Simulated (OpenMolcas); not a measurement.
# Cr³⁺ among point charges: CASSCF and CASPT2 levels and susceptibility

How does a field of 5 point charges split the states of Cr³⁺, and what χT follows?

The numbers are computed with OpenMolcas 26.06 (state-averaged CASSCF and CASPT2, spin-orbit coupling by RASSI with atomic mean-field integrals), except any that are marked as measured or tabulated.

**1. The atom as given**

```
Species                           : Cr³⁺ (chromium, Z = 24, 21 electrons)
Basis                             : ANO-RCC-VDZP [5s4p2d1f], 34 functions
Scalar Hamiltonian                : DKH2, point nucleus
Inactive shells                   : 1s 2s 2p 3s 3p
Active space                      : 3 electrons in 5 orbitals (3d)
Some configurations of this space : 3d3
Orbitals                          : optimised for each spin and parity, averaged over all roots
```

Outer shells as boxes (Hund's rule):

3d3
```
3d [↑ ][↑ ][↑ ][  ][  ]
```

The ion sits among 5 point charges of -2 e arranged as a square pyramid (C4v), 2.07 Å from the ion, with the axial distance 1.966 Å.

The work runs as a chain of OpenMolcas steps in one folder; each step below is one input file. Labels, J, g values, rates, χT and fits are worked out afterwards by a script from the matrices that RASSI stores.

**2. One- and two-electron integrals**

The input, a.inp:

```
&GATEWAY
Coord
1

Cr 0.0 0.0 0.0
Basis=ANO-RCC-VDZP
Group=NoSym
NoMove
AngMom=0.0 0.0 0.0
AMFI
XField
5 Angstrom 0
2.070000 0.000000 0.000000 -2.000000
0.000000 2.070000 0.000000 -2.000000
-2.070000 0.000000 0.000000 -2.000000
0.000000 -2.070000 0.000000 -2.000000
0.000000 0.000000 1.966500 -2.000000
&SEWARD
```

Launch:

```sh
$ OMP_NUM_THREADS=1 MOLCAS_MEM=1689 MOLCAS_PROJECT=a pymolcas a.inp > a.log
```

Log:

```text
Basis set label: CR.ANO-RCC...5S4P2D1F.

      Electronic valence basis set:
      ------------------
      Associated Effective Charge  24.000000 au
      Associated Actual Charge     24.000000 au
      Nuclear Model: Point charge

      Shell  nPrim  nBasis  Cartesian Spherical Contaminant
         s      21       5        X
         p      15       4        X
         d      10       2                 X
         f       6       1                 X
                  Relativistic Douglas-Kroll-Hess integrals:
                    - DKH order of Hamiltonian: 2
                    - DKH order of Properties : 0
                  Atomic mean-field integrals
```

**3. Reference wave functions, quartets, 10 roots**

The input, a.inp:

```
&RASSCF
FileOrb=start.orb
Symmetry=1
Spin=4
nActEl=3 0 0
Inactive=9
Ras2=5
CIRoot=10 10 1
SDav=10
CIMx=300
Iter=120 100
PrWF=0.3
OrbListing=Nothing
MaxOrb=0
>>> COPY $Project.JobIph JOB001
```

start.orb holds the contracted functions of the basis, ordered by shell, or the orbitals of the step before.

Log (excerpt; [...] marks lines left out):

```text
[...]
      Number of active orbitals                  5
[...]
      Spin quantum number                      1.5
[...]
      Active orbitals                            5
[...]
      Number of CSFs                            10
      Number of root(s) required                10
[...]
      Convergence after  9 iterations
[...]
      Natural orbitals and occupation numbers for root  1
      sym 1:   0.000000   1.000000  -0.000000   1.000000   1.000000
      Natural orbitals and occupation numbers for root  2
      sym 1:   0.853597   0.146403   0.146403   0.853597   1.000000
      Natural orbitals and occupation numbers for root  3
      sym 1:   1.000000   0.853597   0.146403   0.146403   0.853597
::    RASSCF root number  1 Total energy:  -1055.54946313
::    RASSCF root number  2 Total energy:  -1055.54659397
::    RASSCF root number  3 Total energy:  -1055.54659397
[...]
::    RASSCF root number  7 Total energy:  -1055.52806498
::    RASSCF root number  8 Total energy:  -1055.47017747
::    RASSCF root number  9 Total energy:  -1055.44429114
::    RASSCF root number 10 Total energy:  -1055.44429114
```

**4. CASSCF: doublets, 40 roots**

The input, a.inp:

```
&RASSCF
FileOrb=start.orb
Symmetry=1
Spin=2
nActEl=3 0 0
Inactive=9
Ras2=5
CIRoot=40 40 1
SDav=40
CIMx=300
Iter=120 100
PrWF=0.3
OrbListing=Nothing
MaxOrb=0
>>> COPY $Project.JobIph JOB002
```

Log (excerpt; [...] marks lines left out):

```text
[...]
      Number of active orbitals                  5
[...]
      Spin quantum number                      0.5
[...]
      Active orbitals                            5
[...]
      Number of CSFs                            40
      Number of root(s) required                40
[...]
      Convergence after  7 iterations
[...]
      Natural orbitals and occupation numbers for root  1
      sym 1:   0.684364   0.139963   0.403933   0.885870   0.885870
      Natural orbitals and occupation numbers for root  2
      sym 1:   1.039564   0.136090   0.672309   0.517804   0.634232
      Natural orbitals and occupation numbers for root  3
      sym 1:   0.634232   0.517804   0.136090   1.039564   0.672309
::    RASSCF root number  1 Total energy:  -1055.46760883
::    RASSCF root number  2 Total energy:  -1055.46681114
::    RASSCF root number  3 Total energy:  -1055.46681114
[...]
::    RASSCF root number 27 Total energy:  -1055.39954560
::    RASSCF root number 28 Total energy:  -1055.39860413
::    RASSCF root number 29 Total energy:  -1055.35841218
::    RASSCF root number 30 Total energy:  -1055.35526925
```

**5. RASSI: spin-orbit coupling between the states**

The input, a.inp:

```
&RASSI
NrOfJobIphs=2 10 40
1 2 3 4 5 6 7 8 9 10
1 2 3 4 5 6 7 8 9 10 11 12 13 14 15 16 17 18 19 20 21 22 23 24 25 26 27
28 29 30 31 32 33 34 35 36 37 38 39 40
IphNames
JOB001
JOB002
EJob
SpinOrbit
DIPRint=1.0
SOCoupling=1000.0
Subsets=2
Property=9
'ANGMOM' 1 'ANGMOM' 2 'ANGMOM' 3 'MLTPL  1' 1 'MLTPL  1' 2 'MLTPL  1' 3
'AMFI' 1 'AMFI' 2 'AMFI' 3
SOProperty=3
'ANGMOM' 1 'ANGMOM' 2 'ANGMOM' 3
```

Launch:

```sh
$ OMP_NUM_THREADS=1 MOLCAS_MEM=1689 MOLCAS_PROJECT=a pymolcas a.inp > a.log
```

Log (excerpt; [...] marks lines left out):

```text
SPIN-FREE ENERGIES:
  (Shifted by EMIN (a.u.) =      -1055.5494631308)
 SF State       Relative EMIN(au)   Rel lowest level(eV)    D:o, cm**(-1)      L_eff
     1             0.0000000000        0.0000000000              0.0000         3.0
     2             0.0028691595        0.0780738086            629.7077         3.0
     3             0.0028691595        0.0780738086            629.7077         3.0
     4             0.0153232837        0.4169677900           3363.0720         2.8
     5             0.0182139968        0.4956281012           3997.5102         3.0
     6             0.0213981509        0.5822733486           4696.3513         2.9
     7             0.0213981509        0.5822733486           4696.3513         2.9
     8             0.0792856650        2.1574728535          17401.1921         1.4
    11             0.0818543030        2.2273690550          17964.9430         4.0
    12             0.0826519903        2.2490752310          18140.0151         3.9
[...]
Eigenvalues of complex Hamiltonian:
   -----------------------------------
  (Shifted by EMIN (a.u.) =      -1055.5494631308)
 SO State       Relative EMIN(au)   Rel lowest level(eV)    D:o, cm**(-1)     J-value
     1            -0.0009048315        0.0000000000              0.0000         1.7
     2            -0.0009048315        0.0000000000              0.0000         1.7
     3            -0.0004165550        0.0132866805            107.1643         2.2
     4            -0.0004165550        0.0132866805            107.1643         2.2
     5             0.0015570922        0.0669923577            540.3298         2.2
     6             0.0015570922        0.0669923577            540.3298         2.2
     7             0.0028397580        0.1018954711            821.8424         3.1
     8             0.0028397580        0.1018954711            821.8424         3.1
     9             0.0035285282        0.1206378636            973.0100         2.7
    10             0.0035285282        0.1206378636            973.0100         2.7
    11             0.0041885213        0.1385971905           1117.8617         2.0
[...]
```

These steps took 13 s in all on 1 thread of Intel Xeon at 2.80GHz (Skylake/Cascade Lake), shared host.

Spin-free states:

```
  state  degeneracy  E (cm-1)  free-ion L (%)
quartet           1         0         F (100)
quartet           2       630          F (99)
quartet           1      3363          F (86)
quartet           1      3998         F (100)
quartet           2      4696          F (98)
quartet           1     17401          P (86)
doublet           1     17965          G (90)
doublet           2     18140          G (86)
doublet           1     18893          G (92)
doublet           1     19008          G (81)
doublet           2     19086          G (79)
doublet           1     19643          G (54)
doublet           1     20310          G (92)
doublet           1     21167          H (63)
doublet           2     21616          H (70)
doublet           1     22391          H (55)
quartet           2     23083          P (97)
doublet           2     23172          P (63)
doublet           1     23422          H (68)
doublet           1     25748          D (72)
doublet           1     26230          D (62)
doublet           2     26654          H (74)
doublet           1     26847          P (86)
doublet           1     27763          H (59)
```

With spin-orbit coupling:

```csv
E (cm-1),Degeneracy,2S+1,g
0.0,2,4,1.78 2.46 2.46
107.2,2,4,0.02 0.02 5.41
540.3,2,4,1.54 2.54 2.54
821.8,2,4,2.22 4.02 4.02
973.0,2,4,0.36 0.36 5.97
1118,2,4,0.52 0.52 9.68
3470,2,4,1.90 2.94 2.94
3507,2,4,0.14 0.14 5.74
4055,2,4,2.04 2.80 2.80
4152,2,4,0.35 0.35 6.20
4901,2,4,3.15 3.15 4.80
4937,2,4,3.02 3.96 3.96
5015,2,4,0.80 4.02 4.02
5068,2,4,1.15 5.26 5.26
17564,2,4,0.00 0.00 5.99
17571,2,4,2.00 3.92 3.92
18042,2,2,1.26 2.13 2.13
18295,2,2,0.58 0.58 2.82
18355,2,2,0.09 4.04 4.04
18962,2,2,0.19 2.77 2.77
19072,2,2,1.82 2.01 2.01
19339,2,2,0.24 0.24 4.10
19504,2,2,0.50 0.50 5.76
19771,2,2,1.25 1.25 1.68
```

The table of states holds 24 of 37 computed; the rest, higher up, is left out. Principal g values are given for doublets only; a zero marks a field direction without first-order Zeeman splitting.

Powder χT (cm³ K/mol): 0.48 at 2 K, 0.49 at 5 K, 0.51 at 10 K, 0.54 at 20 K, 0.64 at 50 K, 0.81 at 100 K, 0.94 at 150 K, 1.04 at 200 K, 1.14 at 250 K, 1.24 at 300 K.

Orbitals of the lowest block (energies include the constant potential of the surroundings):

```
shell     space  energy (hartree)  mean occupation  ⟨r²⟩ (bohr²)
   1s  inactive         -220.9662            2.000       0.00539
   2s  inactive          -25.5553            2.000         0.100
   2p  inactive          -21.1893            6.000        0.0824
   3s  inactive           -2.2809            2.000         0.912
   3p  inactive           -0.9714            6.000          1.05
   3d      RAS2                              3.000          1.67
```

**6. CASPT2: IPEA 0.25, imaginary shift 0.1 (closed shells correlated: 3s 3p)**

The input, a.inp:

```
>>> COPY JOB001 $Project.JobIph
&CASPT2
Multistate=10 1 2 3 4 5 6 7 8 9 10
NoMult
Frozen=5
IPEA=0.25
Imaginary=0.1
MaxIter=60
WThr=0.0 0.3 0.05
PrWF=0.5
NoMix
>>> COPY JOB002 $Project.JobIph
&CASPT2
Multistate=40 1 2 3 4 5 6 7 8 9 10 11 12 13 14 15 16 17 18 19 20 21 22
23 24 25 26 27 28 29 30 31 32 33 34 35 36 37 38 39 40
NoMult
Frozen=5
IPEA=0.25
Imaginary=0.1
MaxIter=60
WThr=0.0 0.3 0.05
PrWF=0.5
NoMix
```

Log (excerpt; [...] marks lines left out):

```text
[...]
      Active orbitals                            5
[...]
      E2 (Variational):          -0.2563098614
      Total energy:           -1055.8057729922
[...]
::    CASPT2 Root  1     Total energy:  -1055.80577299
::    CASPT2 Root  2     Total energy:  -1055.80936517
[...]
::    CASPT2 Root 27     Total energy:  -1055.66768180
::    CASPT2 Root 28     Total energy:  -1055.66597538
::    CASPT2 Root 29     Total energy:  -1055.64364001
::    CASPT2 Root 30     Total energy:  -1055.63670683
```

This run took 6.7 s in all on 1 thread of Intel Xeon at 2.80GHz (Skylake/Cascade Lake), shared host.

SS-CASPT2: lowest energy less the reference's lowest, -0.2599 hartree; reference weights 0.933 to 0.960.

Spin-free states:

```
  state  degeneracy  E (cm-1)  free-ion L (%)
quartet           2         0          F (99)
quartet           1       788         F (100)
quartet           1      2057          F (86)
quartet           2      4470          F (98)
quartet           1      5204         F (100)
quartet           1     14468          P (86)
doublet           2     14636          G (86)
doublet           1     14767          G (90)
doublet           1     14815          G (81)
doublet           1     16233          G (92)
doublet           2     16268          G (79)
doublet           1     17744          G (54)
doublet           2     17879          P (63)
doublet           1     17893          G (92)
doublet           1     18325          H (63)
doublet           2     18612          H (70)
doublet           1     18671          H (55)
doublet           1     20069          H (68)
doublet           1     20696          D (72)
quartet           2     20892          P (97)
doublet           1     22006          D (62)
doublet           1     23694          P (86)
doublet           2     24239          H (74)
doublet           1     25254          H (59)
```

With spin-orbit coupling:

```json
{"E (cm-1)": "0", "Degeneracy": "2", "2S+1": "4", "g": "1.27 1.27 1.47"}
{"E (cm-1)": "230", "Degeneracy": "2", "2S+1": "4", "g": "2.24 2.32 2.32"}
{"E (cm-1)": "420", "Degeneracy": "2", "2S+1": "4", "g": "0.02 0.02 5.94"}
{"E (cm-1)": "690", "Degeneracy": "2", "2S+1": "4", "g": "0.20 0.20 9.73"}
{"E (cm-1)": "1220", "Degeneracy": "2", "2S+1": "4", "g": "0.06 0.06 5.51"}
{"E (cm-1)": "1270", "Degeneracy": "2", "2S+1": "4", "g": "1.84 4.98 4.98"}
{"E (cm-1)": "2420", "Degeneracy": "2", "2S+1": "4", "g": "1.99 3.58 3.58"}
{"E (cm-1)": "2430", "Degeneracy": "2", "2S+1": "4", "g": "0.01 0.01 5.90"}
{"E (cm-1)": "4750", "Degeneracy": "2", "2S+1": "4", "g": "1.58 2.30 2.30"}
{"E (cm-1)": "4810", "Degeneracy": "2", "2S+1": "4", "g": "1.14 1.37 1.37"}
{"E (cm-1)": "4880", "Degeneracy": "2", "2S+1": "4", "g": "1.94 1.94 5.05"}
{"E (cm-1)": "4900", "Degeneracy": "2", "2S+1": "4", "g": "2.69 3.76 3.76"}
{"E (cm-1)": "5680", "Degeneracy": "2", "2S+1": "4", "g": "0.07 0.07 6.17"}
{"E (cm-1)": "5740", "Degeneracy": "2", "2S+1": "4", "g": "2.08 5.40 5.40"}
{"E (cm-1)": "14820", "Degeneracy": "2", "2S+1": "4", "g": "0.01 0.01 5.96"}
{"E (cm-1)": "14830", "Degeneracy": "2", "2S+1": "4", "g": "1.94 3.52 3.52"}
{"E (cm-1)": "14900", "Degeneracy": "2", "2S+1": "2", "g": "0.12 2.68 2.68"}
{"E (cm-1)": "15020", "Degeneracy": "2", "2S+1": "2", "g": "0.52 0.52 2.95"}
{"E (cm-1)": "15180", "Degeneracy": "2", "2S+1": "2", "g": "1.10 2.52 2.52"}
{"E (cm-1)": "15220", "Degeneracy": "2", "2S+1": "2", "g": "1.07 4.96 4.96"}
{"E (cm-1)": "16460", "Degeneracy": "2", "2S+1": "2", "g": "1.15 1.15 2.15"}
{"E (cm-1)": "16650", "Degeneracy": "2", "2S+1": "2", "g": "2.65 3.02 3.02"}
{"E (cm-1)": "16890", "Degeneracy": "2", "2S+1": "2", "g": "0.20 0.20 5.87"}
{"E (cm-1)": "17960", "Degeneracy": "2", "2S+1": "2", "g": "0.18 0.18 3.78"}
```

Powder χT (cm³ K/mol): 0.17 at 2 K, 0.18 at 5 K, 0.20 at 10 K, 0.22 at 20 K, 0.30 at 50 K, 0.45 at 100 K, 0.62 at 150 K, 0.79 at 200 K, 0.95 at 250 K, 1.10 at 300 K.

**7. The methods side by side**

A. CASSCF
B. SS-CASPT2, IPEA 0.25, imaginary shift 0.1 (closed shells correlated: 3s 3p)

```
method  ground state  first state of that spin (cm-1)  first gap with spin-orbit (cm-1)  χT at 300 K
     A       quartet                    quartet 629.7                             107.2         1.24
     B       quartet                    quartet 788.4                             226.2         1.10
```

**8. What came out**

| quantity | value |
| --- | --- |
| method | SS-CASPT2, IPEA 0.25, imaginary shift 0.1 (closed shells correlated: 3s 3p) |
| spin-free ground state | quartet, 2-fold in its orbital part |
| first state of the same spin within the active space | quartet at 788 cm⁻¹ |
| lowest level | 2-fold, g = 1.27, 1.27, 1.47 |
| next level | 226.2 cm⁻¹ |
| χT at 300 K | 1.10 cm³ K/mol |
| effective moment at 300 K | 2.96 μB |

Cost by method:

```
                                              method  time of its own steps  time with the reference
                                           A. CASSCF                   13 s                     13 s
B. SS-CASPT2, IPEA 0.25, imaginary shift 0.1, +3s 3p                  6.7 s                     20 s
```

Times are of one thread on a shared host.

The spin-free ground state (quartet) comes to 99 % from free-ion F terms and keeps the highest spin of the shell. χT at 300 K is 1.10, against 1.88 cm³ K/mol for the spin alone, so spin-orbit coupling lowers it. The field of point charges can differ much from that of real complexes. This is an electrostatic model: the charges have no orbitals.
